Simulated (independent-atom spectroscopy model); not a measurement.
# Li2AgSn2: spectra and optical constants from atomic data

Aim: from the formula and density of Li2AgSn2, work out its core-loss edges, its X-ray refractive index, its attenuation of X-rays and its thin-foil X-ray spectrum.

Program: independent-atom spectroscopy model, version 2. Model: independent atoms, textbook formulas over atomic cross sections; no chemical shifts or fine structure; level and line energies, yields and scattering factors come from tables. All values are calculated, but those marked as tabulated.

### 1 Composition and density

- formula: Li2AgSn2
- density: 5.688 g/cm³ (from a DFT-relaxed cell)
- molar mass: 359.17 g/mol
- atoms per volume: 47.7 per nm³

```tsv
element	atoms (%)	mass (%)
Li	40.0	3.9
Ag	20.0	30.0
Sn	40.0	66.1
```

### 2 Energy-loss signals

Model: core-loss signal of a thin specimen = atoms x partial cross section (first Born, Dirac-Hartree-Slater continuum), each subshell from its own tabulated edge; single scattering, no white lines; K, p, d and f edges from 35 to 3200 eV, the lower partner alone where a pair is split widely.

Given to the script:

```json
{
  "elements": ["Li", "Ag", "Sn"],
  "counts": [2, 1, 2],
  "density": 5.688,
  "beam_energy": 80,
  "collection_angle": 10,
  "window": 50
}
```

Units: density in g/cm³, beam_energy in keV, collection_angle in mrad, window in eV.

Values from the result record (blanks as "-"):

```text
status: converged
edge_element: ["Li", "Ag", "Sn", "Ag", "Sn", "Ag", "Sn"]
edge_name: ["K", "N23", "N23", "M45", "M45", "M3", "M3"]
edge_energy [eV]: [54.7, 58.3, 83.6, 368.3, 484.9, 573.0, 714.6]
edge_cross_section [b]: [82141.0, 49995.0, 17550.0, 3789.9, 4600.1, 530.14, 314.73]
edge_signal [% of strongest]: [100.0, 30.432, 21.366, 2.3069, 5.6002, 0.3227, 0.38316]
```

Spectrum (EELS), without widths or background.

```
  Li K 54.70       100 ################################
Ag N23 58.30      30.4 ##########################
Sn N23 83.60      21.4 ########################
Ag M45 368.3      2.31 #############
Sn M45 484.9      5.60 ##################
 Ag M3 573.0     0.323 ###
 Sn M3 714.6     0.383 ####
```
(bars on a logarithmic scale, % of the strongest)

### 3 δ and β against photon energy

Model: refractive index n = 1 - delta + i beta from Henke atomic scattering factors, independent atoms (rough under about 100 eV); 1/e length of the intensity, critical angle sqrt(2 delta) where beta is under 0.3 delta.

Given to the script:

```json
{
  "elements": ["Li", "Ag", "Sn"],
  "counts": [2, 1, 2],
  "density": 5.688,
  "photon_energy": [91.84, 350.0, 676.8, 1650.0, 6930.3, 8047.8, 12300.0, 12398.4, 17479.3]
}
```

Units: density in g/cm³, photon_energy in eV.

Values from the result record (blanks as "-"):

```text
status: converged
delta: [0.051944, 0.002733, 0.0011248, 0.00033046, 2.0887e-05, 1.5569e-05, 6.6323e-06, 6.5261e-06, 3.247e-06]
beta: [0.054761, 0.00091005, 0.0011009, 8.2022e-05, 2.6895e-06, 1.5539e-06, 3.1861e-07, 3.0919e-07, 8.4553e-08]
attenuation_length [um]: [0.019618, 0.30976, 0.13242, 0.72902, 5.2934, 7.8896, 25.176, 25.737, 66.758]
critical_angle [deg]: ["-", "-", "-", 1.473, 0.37032, 0.31972, 0.20868, 0.207, 0.14601]
electron_density [1/A^3]: 1.4593
```

As a table, with the wavelength and the ratio β/δ:

```tsv
energy (eV)	λ (nm)	δ	β	β/δ	1/e length (μm)
91.840	13.50	0.0519	0.0548	1.1	0.0196
350.00	3.542	0.00273	9.10e-04	0.33	0.310
676.80	1.832	0.00112	0.00110	0.98	0.132
1650.0	0.7514	3.30e-04	8.20e-05	0.25	0.729
6930.3	0.1789	2.09e-05	2.69e-06	0.13	5.29
8047.8	0.1541	1.56e-05	1.55e-06	0.10	7.89
12300	0.1008	6.63e-06	3.19e-07	0.048	25.2
12398	0.1000	6.53e-06	3.09e-07	0.047	25.7
17479	0.07093	3.25e-06	8.46e-08	0.026	66.8
```

### 4 How far X-rays get

Model: mass attenuation by the mixture rule over the Elam, Ravel and Sieber tables (photoabsorption, coherent and incoherent scattering); narrow-beam half-value layer.

Given to the script:

```json
{
  "elements": ["Li", "Ag", "Sn"],
  "counts": [2, 1, 2],
  "density": 5.688,
  "photon_energy": [1.9, 8.048, 15, 28.0, 59.54, 140.5, 150, 200, 266.0, 511]
}
```

Units: density in g/cm³, photon_energy in keV.

Values from the result record (blanks as "-"):

```text
status: converged
mass_attenuation [cm^2/g]: [1720.0, 226.7, 42.852, 18.887, 6.2052, 0.66433, 0.57016, 0.3089, 0.18857, 0.091262]
half_value_layer [mm]: [0.00070851, 0.0053755, 0.028438, 0.064522, 0.19639, 1.8343, 2.1373, 3.9449, 6.4625, 13.353]
photo_share [%]: [99.598, 98.615, 95.94, 95.627, 94.475, 76.115, 73.405, 59.131, 43.047, 15.505]
coherent_share [%]: [0.4014, 1.3604, 3.8707, 3.831, 3.6639, 7.6476, 7.9181, 8.6202, 8.2568, 4.8462]
incoherent_share [%]: [0.00084812, 0.024361, 0.18892, 0.54166, 1.8606, 16.237, 18.677, 32.248, 48.696, 79.649]
```

With the share that passes 1 mm:

```tsv
energy (keV)	μ/ρ (cm²/g)	μ (1/cm)	half-value layer (mm)	through 1 mm
1.900	1720	9780	7.09e-04	< 1e-13
8.048	227	1290	0.00538	< 1e-13
15.00	42.9	244	0.0284	2.6e-11
28.00	18.9	107	0.0645	2.2e-05
59.54	6.21	35.3	0.196	0.029
140.5	0.664	3.78	1.83	0.69
150.0	0.570	3.24	2.14	0.72
200.0	0.309	1.76	3.94	0.84
266.0	0.189	1.07	6.46	0.90
511.0	0.0913	0.519	13.4	0.95
```

### 5 EDX spectrum in the electron microscope

Model: thin-foil X-ray emission: photons = atoms x relativistic binary-encounter-Bethe cross section (averaged denominator) with Coster-Kronig feeding x tabulated yield and branching; no absorption or detector response; main K, L (from Ca) and M (from Gd) lines over 0.5 percent, close pairs merged.

Given to the script:

```json
{
  "elements": ["Li", "Ag", "Sn"],
  "counts": [2, 1, 2],
  "density": 5.688,
  "beam_energy": 200.0,
  "range_end": 20
}
```

Units: density in g/cm³, beam_energy in keV, range_end in keV.

Values from the result record (blanks as "-"):

```text
status: converged
line_element: ["Ag", "Ag", "Ag", "Sn", "Ag", "Ag", "Sn", "Ag", "Sn", "Ag", "Sn", "Sn", "Ag", "Sn", "Sn", "Sn", "Sn"]
line_name: ["Ll", "Ln", "La1+2", "Ll", "Lb1", "Lb3+4", "Ln", "Lb2+15", "La1+2", "Lg1", "Lb1", "Lb3+4", "Lg2+3", "Lb6", "Lb2+15", "Lg1", "Lg2+3"]
line_energy [keV]: [2.6336, 2.8062, 2.9838, 3.045, 3.1509, 3.2228, 3.2723, 3.3478, 3.4431, 3.5204, 3.6628, 3.7343, 3.7474, 3.7923, 3.9049, 4.1322, 4.3761]
line_intensity [% of strongest]: [1.955, 0.5886, 52.362, 3.7444, 19.901, 4.8972, 1.2196, 4.786, 100.0, 1.8609, 42.314, 17.664, 0.88008, 0.75781, 11.841, 5.111, 3.4862]
```

Spectrum (EDX); heights are relative areas.

```
    Ag Lℓ 2.634      1.96 #
    Ag Lη 2.806     0.589 
 Ag Lα1+2 2.984      52.4 #################
    Sn Lℓ 3.045      3.74 #
   Ag Lβ1 3.151      19.9 ######
 Ag Lβ3+4 3.223      4.90 ##
    Sn Lη 3.272      1.22 
Ag Lβ2+15 3.348      4.79 ##
 Sn Lα1+2 3.443       100 ################################
   Ag Lγ1 3.520      1.86 #
   Sn Lβ1 3.663      42.3 ##############
 Sn Lβ3+4 3.734      17.7 ######
 Ag Lγ2+3 3.747     0.880 
   Sn Lβ6 3.792     0.758 
Sn Lβ2+15 3.905      11.8 ####
   Sn Lγ1 4.132      5.11 ##
 Sn Lγ2+3 4.376      3.49 #
```
(% of the strongest)

### 6 Outcome

```
                               quantity                 value
                    strongest loss edge        Li K, 54.70 eV
                       δ, β at 17479 eV    3.25e-06, 8.46e-08
                 1/e length at 17479 eV               66.8 μm
                   critical angle there                0.146°
half-value layer at 1.900 and 511.0 keV  7.09e-04 and 13.4 mm
               strongest thin-foil line   Sn Lα1+2, 3.443 keV
```

In the loss spectrum the strongest is Li K at 54.70 eV; Li gives 62 % of the summed signal with 40 % of the atoms. Li K and Ag N23 lie only 3.6 eV apart and may overlap. β rises between 350.0 and 676.8 eV, so an absorption edge lies between them. Compton scattering overtakes photoabsorption between 200.0 and 266.0 keV. The strongest feature of the thin-foil spectrum is Sn Lα1+2 at 3.443 keV. With 40 % of the atoms, Sn carries 68 % of the listed signal. Li shows nothing within the model's range and threshold. Ag Lβ2+15 and Sn Lα1+2 lie only 95 eV apart and may overlap, as may others. Independent atoms give no chemical shifts, near-edge structure or detector effects.
